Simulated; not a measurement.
# NbAl3: structure types compared, part 2 of 3

2 trial structures of NbAl3 are relaxed, then compared.

DFT PBE, scalar-relativistic, plane waves, PAW. Earlier steps stand in the parts before.

### Step 8. Relaxing cell and atoms (candidate B)

input.yaml

```yaml
crystal:
  lattice:
    - [5.6776453853, 0.0, 0.0]
    - [-2.8388226926, 4.9169851373, 0.0]
    - [0.0, 0.0, 4.5571864387]
  atoms:
    - { symbol: Al, position: [0.833, 0.666, 0.25] }
    - { symbol: Al, position: [0.167, 0.833, 0.75] }
    - { symbol: Al, position: [0.334, 0.167, 0.25] }
    - { symbol: Al, position: [0.167, 0.334, 0.75] }
    - { symbol: Al, position: [0.833, 0.167, 0.25] }
    - { symbol: Al, position: [0.666, 0.833, 0.75] }
    - { symbol: Nb, position: [0.3333333333, 0.6666666667, 0.25] }
    - { symbol: Nb, position: [0.6666666667, 0.3333333333, 0.75] }
basis:
  ecutwfc: 420
kpoints:
  mp_grid: { grid: [12, 12, 8] }
hamiltonian:
  xc: pbe
scf:
  occupations: { method: gaussian, width: 0.1 }
output:
  forces: true
  stress: true
  eigenvalues: true
relax:
  adjacent_minimum: "off"
  f_tol: 0.01
  max_steps: 80
  cell: { stress_tol: 0.05 }
```

Launch:

```
$ dft run input.yaml --threads 1 --pin off --max-ram 2560MiB --backend cpu --events-out ev --progress --plain --runs-dir out
```

What it wrote:

```text
Warning: RAYON_NUM_THREADS=1 ignored (pool sized by the plan → 1); use --threads N
[... 9 set-up lines as earlier in the session ...]
Crystal: 8 atoms, lattice volume = 127.223 Å³
Basis set: ecut = 420 eV, 2475 PW (Γ), exchange–correlation on 80×80×64 points (8 copies of the dense FFT grid, shifted against one another)
Bands: 30, of which v1, the nominal top of the filled ones, is band 22 counted from 1 (21 counted from 0)
Symmetry: 24 space group operations
Space group: P63/mmc (ITA 194), of the structure as read, at distance tolerance 5.0e-5 Å
k-points: 95 of 1152
[... 8 set-up lines as earlier in the session ...]
SCF iter   1: F=—  HF=-12331.361006 eV  |F-HF|=—  |Δ(HF+E_count)|=         —  Δρ=3.52e-3  dr2=2.31e-2  ethr=1.77e-3  ⟨swp⟩=6.5  Hψ=13661  notcnv=0
preconditioner: auto → Kerker (q_TF=auto, 2.286 Å⁻¹)  [metal: Δε(μ)=0.007 eV  Ē_g=5.648 eV  σ=0.100 eV  W_gap=0.04  n_scr=26 (ndim 8)  ℏωp=17.4 eV  f_vac=0.000  D(μ)=4.28/eV (n_scr^D=26)]
SCF iter   2: F=—  HF=-12331.357877 eV  |F-HF|=—  |Δ(HF+E_count)|=   3.13e-3  Δρ=2.00e-3  dr2=9.66e-3  ethr=5.25e-5  ⟨swp⟩=1.0  Hψ=3612  notcnv=0
SCF iter   3: F=—  HF=-12331.355967 eV  |F-HF|=—  |Δ(HF+E_count)|=   1.91e-3  Δρ=3.60e-4  dr2=3.08e-4  ethr=2.20e-5  ⟨swp⟩=2.0  Hψ=3802  notcnv=0
SCF iter   4: F=—  HF=-12331.355929 eV  |F-HF|=—  |Δ(HF+E_count)|=   3.87e-5  Δρ=1.35e-4  dr2=3.08e-5  ethr=7.00e-7  ⟨swp⟩=2.1  Hψ=3316  notcnv=0
SCF iter   5: F=—  HF=-12331.356128 eV  |F-HF|=—  |Δ(HF+E_count)|=   2.00e-4  Δρ=1.62e-5  dr2=3.27e-7  ethr=7.00e-8  ⟨swp⟩=2.0  Hψ=3527  notcnv=0
SCF iter   6: F=-12331.356128 eV  HF=-12331.356128 eV  |F-HF|=2.27e-9  |Δ(HF+E_count)|=  6.17e-10  Δρ=3.12e-6  dr2=1.20e-8  ethr=2.27e-10  ⟨swp⟩=8.2  Hψ=11971  notcnv=0
SCF 1 converged in 6 iterations: F = -12331.356128 eV  dr2 = 1.20e-8
relax step   1: F+E_penalty+E_count = -12331.35612839 eV  Δ(F+E_penalty+E_count) = +0.000e0 eV  max|allowed force component| = 3.140e-1 eV/Å  Δτ_max = 0.0000 Å  P = +1.493 GPa  Ω = 127.223 Å³  (6 SCF iters, dr2 threshold 1.00e-7 eV, accepted)
Crystal: 8 atoms, lattice volume = 129.286 Å³
Basis set: ecut = 420 eV, 2571 PW (Γ), exchange–correlation on 80×80×64 points (8 copies of the dense FFT grid, shifted against one another)
[... 2 set-up lines as earlier in the session ...]
iter 1 solved again at ethr=4.03e-4 eV; its pass at ethr=3.10e-3 eV (dr2=1.77e-1 eV) is discarded
SCF iter   1: F=—  HF=-12331.514494 eV  |F-HF|=—  |Δ(HF+E_count)|=         —  Δρ=7.94e-3  dr2=1.78e-1  ethr=4.03e-4  ⟨swp⟩=1.0  Hψ=18253  notcnv=0
preconditioner: auto → Kerker (q_TF=auto, 2.280 Å⁻¹)  [metal: Δε(μ)=0.020 eV  Ē_g=5.601 eV  σ=0.100 eV  W_gap=0.11  n_scr=26 (ndim 8)  ℏωp=17.3 eV  f_vac=0.000  D(μ)=4.06/eV (n_scr^D=26)]
SCF iter   2: F=—  HF=-12331.482511 eV  |F-HF|=—  |Δ(HF+E_count)|=   3.20e-2  Δρ=4.38e-3  dr2=5.66e-2  ethr=4.03e-4  ⟨swp⟩=1.0  Hψ=2850  notcnv=0
SCF iter   3: F=—  HF=-12331.466947 eV  |F-HF|=—  |Δ(HF+E_count)|=   1.56e-2  Δρ=5.33e-4  dr2=4.74e-4  ethr=1.29e-4  ⟨swp⟩=2.4  Hψ=3905  notcnv=0
SCF iter   4: F=—  HF=-12331.466851 eV  |F-HF|=—  |Δ(HF+E_count)|=   9.55e-5  Δρ=9.06e-5  dr2=7.85e-6  ethr=1.08e-6  ⟨swp⟩=2.1  Hψ=4091  notcnv=0
iter 5 did not close the SCF: its close was put off for the readings that it lacked (scf_convergence_deferred on its scf_iter line)
SCF iter   5: F=-12331.466850 eV  HF=-12331.466850 eV  |F-HF|=9.15e-8  |Δ(HF+E_count)|=   6.39e-7  Δρ=1.33e-5  dr2=2.17e-7  ethr=1.78e-8  ⟨swp⟩=2.3  Hψ=4338  notcnv=0
SCF iter   6: F=-12331.466850 eV  HF=-12331.466850 eV  |F-HF|=3.66e-9  |Δ(HF+E_count)|=   5.93e-8  Δρ=2.47e-6  dr2=6.57e-9  ethr=4.94e-10  ⟨swp⟩=2.9  Hψ=11057  notcnv=0
SCF 2 converged in 6 iterations: F = -12331.466850 eV  dr2 = 6.57e-9
relax step   2: F+E_penalty+E_count = -12331.46685040 eV  Δ(F+E_penalty+E_count) = -1.107e-1 eV  max|allowed force component| = 2.168e-1 eV/Å  Δτ_max = 0.0377 Å  P = -0.295 GPa  Ω = 129.286 Å³  energy of the carried Pulay correction = -8.099e-4 eV  (6 SCF iters, dr2 threshold 8.00e-7 eV, accepted)
Crystal: 8 atoms, lattice volume = 128.997 Å³
Basis set: ecut = 420 eV, 2547 PW (Γ), exchange–correlation on 80×80×64 points (8 copies of the dense FFT grid, shifted against one another)
iter 1 solved again at ethr=4.55e-5 eV; its pass at ethr=3.10e-3 eV (dr2=2.00e-2 eV) is discarded
SCF iter   1: F=—  HF=-12331.488267 eV  |F-HF|=—  |Δ(HF+E_count)|=         —  Δρ=2.22e-3  dr2=2.05e-2  ethr=4.55e-5  ⟨swp⟩=1.1  Hψ=14843  notcnv=0
preconditioner: auto → Kerker (q_TF=auto, 2.281 Å⁻¹)  [metal: Δε(μ)=0.005 eV  Ē_g=5.595 eV  σ=0.100 eV  W_gap=0.03  n_scr=26 (ndim 8)  ℏωp=17.3 eV  f_vac=0.000  D(μ)=4.18/eV (n_scr^D=26)]
SCF iter   2: F=—  HF=-12331.485070 eV  |F-HF|=—  |Δ(HF+E_count)|=   3.20e-3  Δρ=1.21e-3  dr2=6.36e-3  ethr=4.55e-5  ⟨swp⟩=1.0  Hψ=2850  notcnv=0
SCF iter   3: F=—  HF=-12331.483476 eV  |F-HF|=—  |Δ(HF+E_count)|=   1.59e-3  Δρ=1.53e-4  dr2=6.75e-5  ethr=1.45e-5  ⟨swp⟩=2.1  Hψ=3804  notcnv=0
SCF iter   4: F=—  HF=-12331.483517 eV  |F-HF|=—  |Δ(HF+E_count)|=   4.15e-5  Δρ=3.11e-5  dr2=1.03e-6  ethr=1.53e-7  ⟨swp⟩=2.0  Hψ=4025  notcnv=0
iter 5 did not close the SCF: its close was put off for the readings that it lacked (scf_convergence_deferred on its scf_iter line)
SCF iter   5: F=-12331.483517 eV  HF=-12331.483517 eV  |F-HF|=4.63e-9  |Δ(HF+E_count)|=   4.23e-8  Δρ=5.36e-6  dr2=3.09e-8  ethr=2.35e-9  ⟨swp⟩=2.4  Hψ=4070  notcnv=0
SCF iter   6: F=-12331.483517 eV  HF=-12331.483517 eV  |F-HF|=1.84e-10  |Δ(HF+E_count)|=   2.12e-9  Δρ=8.92e-7  dr2=7.56e-10  ethr=7.02e-11  ⟨swp⟩=1.9  Hψ=9356  notcnv=0
SCF 3 converged in 6 iterations: F = -12331.483517 eV  dr2 = 7.56e-10
relax step   3: F+E_penalty+E_count = -12331.48351740 eV  Δ(F+E_penalty+E_count) = -1.667e-2 eV  max|allowed force component| = 1.069e-2 eV/Å  Δτ_max = 0.0163 Å  P = -0.136 GPa  Ω = 128.997 Å³  energy of the carried Pulay correction = -6.972e-4 eV  (6 SCF iters, dr2 threshold 8.00e-7 eV, accepted)
Crystal: 8 atoms, lattice volume = 128.824 Å³
iter 1 solved again at ethr=9.40e-8 eV; its pass at ethr=3.10e-3 eV (dr2=4.14e-5 eV) is discarded
SCF iter   1: F=—  HF=-12331.483641 eV  |F-HF|=—  |Δ(HF+E_count)|=         —  Δρ=1.02e-4  dr2=4.26e-5  ethr=9.40e-8  ⟨swp⟩=2.0  Hψ=14576  notcnv=0
preconditioner: auto → Kerker (q_TF=auto, 2.281 Å⁻¹)  [metal: Δε(μ)=0.001 eV  Ē_g=5.604 eV  σ=0.100 eV  W_gap=0.01  n_scr=26 (ndim 8)  ℏωp=17.3 eV  f_vac=0.000  D(μ)=4.15/eV (n_scr^D=26)]
SCF iter   2: F=—  HF=-12331.483690 eV  |F-HF|=—  |Δ(HF+E_count)|=   4.90e-5  Δρ=6.22e-5  dr2=1.54e-5  ethr=9.40e-8  ⟨swp⟩=1.0  Hψ=2850  notcnv=0
SCF iter   3: F=—  HF=-12331.483686 eV  |F-HF|=—  |Δ(HF+E_count)|=   4.43e-6  Δρ=8.92e-6  dr2=1.84e-7  ethr=3.50e-8  ⟨swp⟩=2.1  Hψ=3897  notcnv=0
iter 4 did not close the SCF: its close was put off for the readings that it lacked (scf_convergence_deferred on its scf_iter line)
SCF iter   4: F=-12331.483686 eV  HF=-12331.483686 eV  |F-HF|=7.89e-10  |Δ(HF+E_count)|=   5.84e-8  Δρ=1.51e-6  dr2=2.99e-9  ethr=4.18e-10  ⟨swp⟩=2.0  Hψ=4026  notcnv=0
iter 5 did not close the SCF: its close was put off for the readings that it lacked (scf_convergence_deferred on its scf_iter line)
SCF iter   5: F=-12331.483686 eV  HF=-12331.483686 eV  |F-HF|=5.46e-12  |Δ(HF+E_count)|=  7.09e-11  Δρ=3.17e-7  dr2=1.12e-10  ethr=6.79e-12  ⟨swp⟩=2.0  Hψ=3513  notcnv=0
SCF iter   6: F=-12331.483686 eV  HF=-12331.483686 eV  |F-HF|=5.46e-12  |Δ(HF+E_count)|=  7.28e-12  Δρ=3.67e-8  dr2=1.93e-12  ethr=1.00e-12  ⟨swp⟩=1.0  Hψ=6080  notcnv=0
SCF 4 converged in 6 iterations: F = -12331.483686 eV  dr2 = 1.93e-12
relax step   4: F+E_penalty+E_count = -12331.48368565 eV  Δ(F+E_penalty+E_count) = -1.682e-4 eV  max|allowed force component| = 1.720e-4 eV/Å  Δτ_max = 0.0010 Å  P = +0.042 GPa  Ω = 128.824 Å³  energy of the carried Pulay correction = -6.298e-4 eV  (6 SCF iters, dr2 threshold 7.41e-8 eV, accepted)
[... 1 set-up line as earlier in the session ...]
iter 1 solved again at ethr=3.40e-7 eV; its pass at ethr=3.10e-3 eV (dr2=1.50e-4 eV) is discarded
SCF iter   1: F=—  HF=-12331.484916 eV  |F-HF|=—  |Δ(HF+E_count)|=         —  Δρ=5.69e-5  dr2=3.99e-7  ethr=3.40e-7  ⟨swp⟩=2.7  Hψ=20003  notcnv=0
preconditioner: auto → Kerker (q_TF=auto, 2.281 Å⁻¹)  [metal: Δε(μ)=0.001 eV  Ē_g=5.604 eV  σ=0.100 eV  W_gap=0.01  n_scr=26 (ndim 8)  ℏωp=17.3 eV  f_vac=0.000  D(μ)=4.14/eV (n_scr^D=26)]
SCF iter   2: F=—  HF=-12331.484978 eV  |F-HF|=—  |Δ(HF+E_count)|=   6.21e-5  Δρ=3.00e-5  dr2=9.65e-8  ethr=9.07e-10  ⟨swp⟩=2.1  Hψ=4334  notcnv=0  defer=1
SCF iter   3: F=—  HF=-12331.484979 eV  |F-HF|=—  |Δ(HF+E_count)|=   1.13e-6  Δρ=3.42e-6  dr2=1.73e-9  ethr=2.19e-10  ⟨swp⟩=2.0  Hψ=4167  notcnv=0  defer=1
iter 4 did not close the SCF: its close was put off for the readings that it lacked (scf_convergence_deferred on its scf_iter line)
SCF iter   4: F=-12331.484979 eV  HF=-12331.484979 eV  |F-HF|=2.36e-11  |Δ(HF+E_count)|=   1.37e-8  Δρ=2.61e-7  dr2=4.29e-11  ethr=3.92e-12  ⟨swp⟩=2.0  Hψ=4215  notcnv=0  defer=1
iter 5 did not close the SCF: its close was put off for the readings that it lacked (scf_convergence_deferred on its scf_iter line)
SCF iter   5: F=-12331.484979 eV  HF=-12331.484979 eV  |F-HF|=5.46e-12  |Δ(HF+E_count)|=  3.64e-11  Δρ=4.64e-8  dr2=3.14e-12  ethr=1.00e-12  ⟨swp⟩=1.0  Hψ=2848  notcnv=0  defer=1
iter 6 did not close the SCF: its close was put off for the readings that it lacked (scf_convergence_deferred on its scf_iter line)
SCF iter   6: F=-12331.484979 eV  HF=-12331.484979 eV  |F-HF|=1.82e-12  |Δ(HF+E_count)|=  1.82e-12  Δρ=8.89e-9  dr2=1.17e-13  ethr=1.00e-12  ⟨swp⟩=1.0  Hψ=2848  notcnv=0  defer=1
iter 7 did not close the SCF: its close was put off for the readings that it lacked (scf_convergence_deferred on its scf_iter line)
SCF iter   7: F=-12331.484979 eV  HF=-12331.484979 eV  |F-HF|=1.82e-12  |Δ(HF+E_count)|=    0.00e0  Δρ=2.47e-9  dr2=1.08e-14  ethr=1.00e-12  ⟨swp⟩=1.0  Hψ=2848  notcnv=0  defer=1
SCF iter   8: F=-12331.484979 eV  HF=-12331.484979 eV  |F-HF|=0.00e0  |Δ(HF+E_count)|=    0.00e0  Δρ=8.37e-10  dr2=9.45e-16  ethr=1.00e-12  ⟨swp⟩=1.1  Hψ=6126  notcnv=0
SCF 5 converged in 8 iterations: F = -12331.484979 eV  dr2 = 9.45e-16
relax step   5: F+E_penalty+E_count = -12331.48497903 eV  Δ(F+E_penalty+E_count) = -1.293e-3 eV  max|allowed force component| = 2.791e-4 eV/Å  Δτ_max = 0.0000 Å  P = +0.055 GPa  Ω = 128.824 Å³  stress off target by 8.62e-2 GPa  SCF on the basis re-selected at this cell (its energy is not comparable with the rows above)  (8 SCF iters)
basis re-selected at this cell: Δ(F+E_penalty+E_count) = -1.293e-3 eV, ΔP = +0.013 GPa vs the last step (what re-selecting the basis moved, of the pressure what is left beyond the Pulay correction that the steps carried, after the strain that the cell walked since its last selection, with what the two solves' SCF thresholds leave and, on support functions, any second-order correction that the steps lacked; it is no measure of the basis error at this ecutwfc). This SCF's stress stands 8.62e-2 GPa from its target on what of the cell is left free (relax.cell.stress_tol is 5.00e-2 GPa) and its largest allowed force component is 2.79e-4 eV/Å (relax.f_tol is 1.00e-2 eV/Å): not within both, so this SCF does not close the relaxation
Crystal: 8 atoms, lattice volume = 128.883 Å³
iter 1 solved again at ethr=3.14e-9 eV; its pass at ethr=3.10e-3 eV (dr2=1.38e-6 eV) is discarded
SCF iter   1: F=—  HF=-12331.484915 eV  |F-HF|=—  |Δ(HF+E_count)|=         —  Δρ=3.55e-5  dr2=2.05e-6  ethr=3.14e-9  ⟨swp⟩=2.3  Hψ=14624  notcnv=0
preconditioner: auto → Kerker (q_TF=auto, 2.281 Å⁻¹)  [metal: Δε(μ)=0.002 eV  Ē_g=5.601 eV  σ=0.100 eV  W_gap=0.01  n_scr=26 (ndim 8)  ℏωp=17.3 eV  f_vac=0.000  D(μ)=4.14/eV (n_scr^D=26)]
SCF iter   2: F=—  HF=-12331.484972 eV  |F-HF|=—  |Δ(HF+E_count)|=   5.72e-5  Δρ=2.13e-5  dr2=7.65e-7  ethr=3.14e-9  ⟨swp⟩=2.0  Hψ=4181  notcnv=0
iter 3 did not close the SCF: its close was put off for the readings that it lacked (scf_convergence_deferred on its scf_iter line)
SCF iter   3: F=-12331.484972 eV  HF=-12331.484972 eV  |F-HF|=6.11e-9  |Δ(HF+E_count)|=   2.61e-7  Δρ=2.90e-6  dr2=1.07e-8  ethr=1.74e-9  ⟨swp⟩=2.8  Hψ=4271  notcnv=0
iter 4 did not close the SCF: its close was put off for the readings that it lacked (scf_convergence_deferred on its scf_iter line)
SCF iter   4: F=-12331.484972 eV  HF=-12331.484972 eV  |F-HF|=4.37e-10  |Δ(HF+E_count)|=   1.18e-9  Δρ=9.47e-7  dr2=1.15e-9  ethr=2.43e-11  ⟨swp⟩=2.7  Hψ=4777  notcnv=0
iter 5 did not close the SCF: its close was put off for the readings that it lacked (scf_convergence_deferred on its scf_iter line)
SCF iter   5: F=-12331.484972 eV  HF=-12331.484972 eV  |F-HF|=1.09e-11  |Δ(HF+E_count)|=  2.91e-10  Δρ=1.75e-7  dr2=3.88e-11  ethr=2.61e-12  ⟨swp⟩=2.0  Hψ=4329  notcnv=0
SCF iter   6: F=-12331.484972 eV  HF=-12331.484972 eV  |F-HF|=1.82e-12  |Δ(HF+E_count)|=  7.28e-12  Δρ=4.37e-8  dr2=2.94e-12  ethr=1.00e-12  ⟨swp⟩=1.0  Hψ=6080  notcnv=0
SCF 6 converged in 6 iterations: F = -12331.484972 eV  dr2 = 2.94e-12
relax step   6: F+E_penalty+E_count = -12331.48497197 eV  Δ(F+E_penalty+E_count) = +7.057e-6 eV  max|allowed force component| = 3.563e-4 eV/Å  Δτ_max = 0.0000 Å  P = +0.004 GPa  Ω = 128.883 Å³  energy of the carried Pulay correction = -2.245e-5 eV  (6 SCF iters, dr2 threshold 1.86e-8 eV, accepted)
iter 1 solved again at ethr=3.36e-7 eV; its pass at ethr=3.10e-3 eV (dr2=1.48e-4 eV) is discarded
SCF iter   1: F=—  HF=-12331.484937 eV  |F-HF|=—  |Δ(HF+E_count)|=         —  Δρ=3.47e-6  dr2=1.75e-8  ethr=3.36e-7  ⟨swp⟩=2.8  Hψ=20016  notcnv=0
eigensolver tolerance schedule: the retry pair's looser diagonalisation over-reported the residual by 8430.60 of it (diagonalisation noise at 10.56 of the residual, at the tolerance the schedule requests for it); recorded, not acted on — ethr = c·dr2/N_el stays at c = 1.0e-1
preconditioner: auto → Kerker (q_TF=auto, 2.281 Å⁻¹)  [metal: Δε(μ)=0.001 eV  Ē_g=5.602 eV  σ=0.100 eV  W_gap=0.01  n_scr=26 (ndim 8)  ℏωp=17.3 eV  f_vac=0.000  D(μ)=4.14/eV (n_scr^D=26)]
SCF iter   2: F=—  HF=-12331.484995 eV  |F-HF|=—  |Δ(HF+E_count)|=   5.76e-5  Δρ=1.42e-6  dr2=2.95e-9  ethr=3.98e-11  ⟨swp⟩=3.4  Hψ=6391  notcnv=0  defer=1
SCF iter   3: F=—  HF=-12331.484995 eV  |F-HF|=—  |Δ(HF+E_count)|=  1.33e-10  Δρ=9.88e-7  dr2=1.34e-9  ethr=6.70e-12  ⟨swp⟩=1.0  Hψ=2850  notcnv=0  defer=1
SCF iter   4: F=—  HF=-12331.484995 eV  |F-HF|=—  |Δ(HF+E_count)|=  1.07e-10  Δρ=4.92e-7  dr2=3.12e-10  ethr=3.04e-12  ⟨swp⟩=1.0  Hψ=2848  notcnv=0  defer=1
iter 5 did not close the SCF: its close was put off for the readings that it lacked (scf_convergence_deferred on its scf_iter line)
SCF iter   5: F=-12331.484995 eV  HF=-12331.484995 eV  |F-HF|=1.46e-11  |Δ(HF+E_count)|=  2.91e-11  Δρ=1.83e-7  dr2=4.81e-11  ethr=1.00e-12  ⟨swp⟩=1.0  Hψ=2848  notcnv=0  defer=1
SCF iter   6: F=-12331.484995 eV  HF=-12331.484995 eV  |F-HF|=5.46e-12  |Δ(HF+E_count)|=    0.00e0  Δρ=1.17e-7  dr2=2.02e-11  ethr=1.00e-12  ⟨swp⟩=2.1  Hψ=7431  notcnv=0
SCF 7 converged in 6 iterations: F = -12331.484995 eV  dr2 = 2.02e-11
relax step   7: F+E_penalty+E_count = -12331.48499511 eV  Δ(F+E_penalty+E_count) = -2.314e-5 eV  max|allowed force component| = 3.578e-4 eV/Å  Δτ_max = 0.0000 Å  P = +0.004 GPa  Ω = 128.883 Å³  stress off target by 7.71e-3 GPa  SCF on the basis re-selected at this cell (its energy is not comparable with the rows above)  (6 SCF iters)
basis re-selected at this cell: Δ(F+E_penalty+E_count) = -2.314e-5 eV, ΔP = +0.000 GPa vs the last step (what re-selecting the basis moved, of the pressure what is left beyond the Pulay correction that the steps carried, after the strain that the cell walked since its last selection, with what the two solves' SCF thresholds leave and, on support functions, any second-order correction that the steps lacked; it is no measure of the basis error at this ecutwfc). This SCF's stress stands 7.71e-3 GPa from its target on what of the cell is left free (relax.cell.stress_tol is 5.00e-2 GPa) and its largest allowed force component is 3.58e-4 eV/Å (relax.f_tol is 1.00e-2 eV/Å): within both
SCF converged after 6 iterations
Free energy (F): -12331.484995 eV
Harris-Foulkes:  -12331.484995 eV  (|F-HF|=5.46e-12)
Internal energy: -12331.464284 eV  (E = F + TS)
E sigma→0 (E₀):  -12331.474640 eV
Entropy (-TS):   -0.020711 eV (-2.589 meV/atom)
Fermi energy:    11.358955 eV
--- Per-component energies (eV) ---
  E_band       = -200.334659
  E_kinetic    = 931.242722
  E_local      = -2264.083960  (includes V_loc(G=0)·N_el)
  E_nonlocal   = 303.719597
  E_hartree    = 834.717635
  E_xc         = -591.456614
  E_vxc        = -602.365173  (∫ρ·V_xc dr)
  E_paw        = -8952.431489  (= ΣΔE_a)
  E_vpaw       = -238.282979  (= ΣTr[D̂ρ^β])
  E_aug_tail   = -0.000000  (compensation charges beyond the density's cutoff)
  E_ewald      = -2593.172174
  E_smearing   = -0.020711  (= −TS)
  E_closure    = -0.000000  (closes the sum)
  Σ components = -12331.484995   (vs F -12331.484995, Δ=0.00e0)
--- Forces (eV/Å), atoms counted from 1 ---
  atom   1  Al    -0.00000000    -0.00035782     0.00000000
  atom   2  Al     0.00030988    -0.00017891     0.00000000
  atom   3  Al     0.00030988     0.00017891    -0.00000000
  atom   4  Al     0.00000000     0.00035782    -0.00000000
  atom   5  Al    -0.00030988     0.00017891    -0.00000000
  atom   6  Al    -0.00030988    -0.00017891     0.00000000
  atom   7  Nb    -0.00000000    -0.00000000     0.00000000
  atom   8  Nb     0.00000000     0.00000000    -0.00000000
  max |Σ_I F_I| component: 2.32e-18 eV/Å
--- Stress (GPa, compression-positive) ---
        0.002189       0.000000       0.000000
        0.000000       0.002189      -0.000000
        0.000000      -0.000000       0.007711
  P = ⅓ Tr σ = 0.0040 GPa (0.040 kbar)
--- Band table (eV; the first three rows and the last of 95) ---
  k-point 0: bands = ["-43.4828", "-43.4786", "-19.6830", "-19.6830", "-19.6524", "-19.6524", "-19.5530", "-19.5193", "0.7899", "5.4021", "5.8405", "5.8405", "6.4994", "7.2743", "7.2743", "7.4847", "9.0383", "9.3115", "9.3115", "10.0693", "10.0693", "10.6310", "10.6310", "11.4100", "12.3181", "12.3181", "13.9313", "14.3349", "14.9887", "14.9887"]
  k-point 1: bands = ["-43.4826", "-43.4787", "-19.6817", "-19.6817", "-19.6535", "-19.6535", "-19.5528", "-19.5216", "0.9018", "5.0943", "5.9047", "5.9047", "6.6162", "7.2442", "7.2442", "7.3296", "9.1810", "9.1810", "9.6561", "9.6993", "9.6993", "10.9542", "10.9542", "11.4469", "12.4205", "12.4205", "13.1930", "14.3650", "14.6285", "14.9904"]
  k-point 2: bands = ["-43.4821", "-43.4792", "-19.6782", "-19.6782", "-19.6566", "-19.6566", "-19.5515", "-19.5277", "1.2330", "4.2947", "6.0900", "6.0900", "6.9554", "7.1499", "7.1499", "7.4834", "8.9063", "8.9063", "9.1674", "9.1674", "10.3932", "11.4086", "11.4086", "11.4714", "12.4627", "12.5480", "12.5480", "13.1799", "14.3779", "14.9889"]
  k-point 94: bands = ["-43.4805", "-43.4805", "-19.6725", "-19.6725", "-19.6687", "-19.6687", "-19.5391", "-19.5391", "3.8268", "3.8268", "4.7038", "4.7038", "5.0962", "5.0962", "8.6462", "8.6462", "8.7121", "8.7121", "10.4819", "10.4819", "10.8033", "10.8033", "11.6792", "11.6792", "12.7702", "12.7702", "13.4077", "13.4077", "14.2475", "14.2475"]
--- Relaxed structure (5 steps of the walk, 5 accepted, 2 SCFs on fresh bases) ---
  F+E_penalty+E_count = -12331.48499511 eV   max|allowed force component| = 3.578e-4 eV/Å   (the final SCF, on the basis selected at the relaxed cell)
  cell:  # Å, volume = 128.8834 Å³
    - [5.609981854633544, -2.8523570369413557e-11, 2.702334564487371e-18]
    - [-2.8049909272920703, 4.8583868008966515, -1.3511672822317817e-18]
    - [2.169040437442383e-18, 4.711722750407107e-33, 4.728718738469216]
  atoms:
    - { symbol: Al, position: [0.8350759426671811, 0.6701518853343618, 0.25000000000000006] }
    - { symbol: Al, position: [0.16492405733281934, 0.8350759426671808, 0.7500000000000001] }
    - { symbol: Al, position: [0.3298481146656385, 0.16492405733281923, 0.25000000000000006] }
    - { symbol: Al, position: [0.16492405733281926, 0.3298481146656385, 0.7500000000000001] }
    - { symbol: Al, position: [0.8350759426671809, 0.16492405733281923, 0.25000000000000006] }
    - { symbol: Al, position: [0.6701518853343618, 0.8350759426671809, 0.7500000000000001] }
    - { symbol: Nb, position: [0.33333333333333337, 0.6666666666666669, 0.25000000000000006] }
    - { symbol: Nb, position: [0.6666666666666669, 0.3333333333333333, 0.7500000000000001] }
```

It took 2.9 min on 1 thread of Arm Neoverse V1, shared host; peak memory 0.56 GiB.

The steps of the relaxation:

| step | energy from step 1 (eV/cell) | largest force component (eV/Å) | pressure (GPa) | volume (Å³) |
| --- | --- | --- | --- | --- |
| 1 | 0.0000 | 0.3140 | 1.49 | 127.22 |
| 2 | -0.1107 | 0.2168 | -0.30 | 129.29 |
| 3 | -0.1274 | 0.0107 | -0.14 | 129.00 |
| 4 | -0.1276 | 0.0002 | 0.04 | 128.82 |
| 5 | -0.1289 | 0.0003 | 0.06 | 128.82 |
| 6 | -0.1288 | 0.0004 | 0.00 | 128.88 |
| 7 | -0.1289 | 0.0004 | 0.00 | 128.88 |

Step 1 is the start. Steps 5, 7 each repeat the geometry before them on a plane-wave basis chosen anew, so the energy can jump there without any move.

|  | before | after | change |
| --- | --- | --- | --- |
| a (Å) | 5.678 | 5.610 | -1.2 % |
| b (Å) | 5.678 | 5.610 | -1.2 % |
| c (Å) | 4.557 | 4.729 | +3.8 % |
| volume (Å³/atom) | 15.90 | 16.11 | +1.3 % |
| shortest distance (Å) | 2.805 | 2.776 | -1.0 % |
| space group (0.01 Å) | P6_3/mmc | P6_3/mmc | same |

Forces and stress were held to the start's 24 operations: a distortion of lower symmetry was not tested.

[end of part 2 of 3]
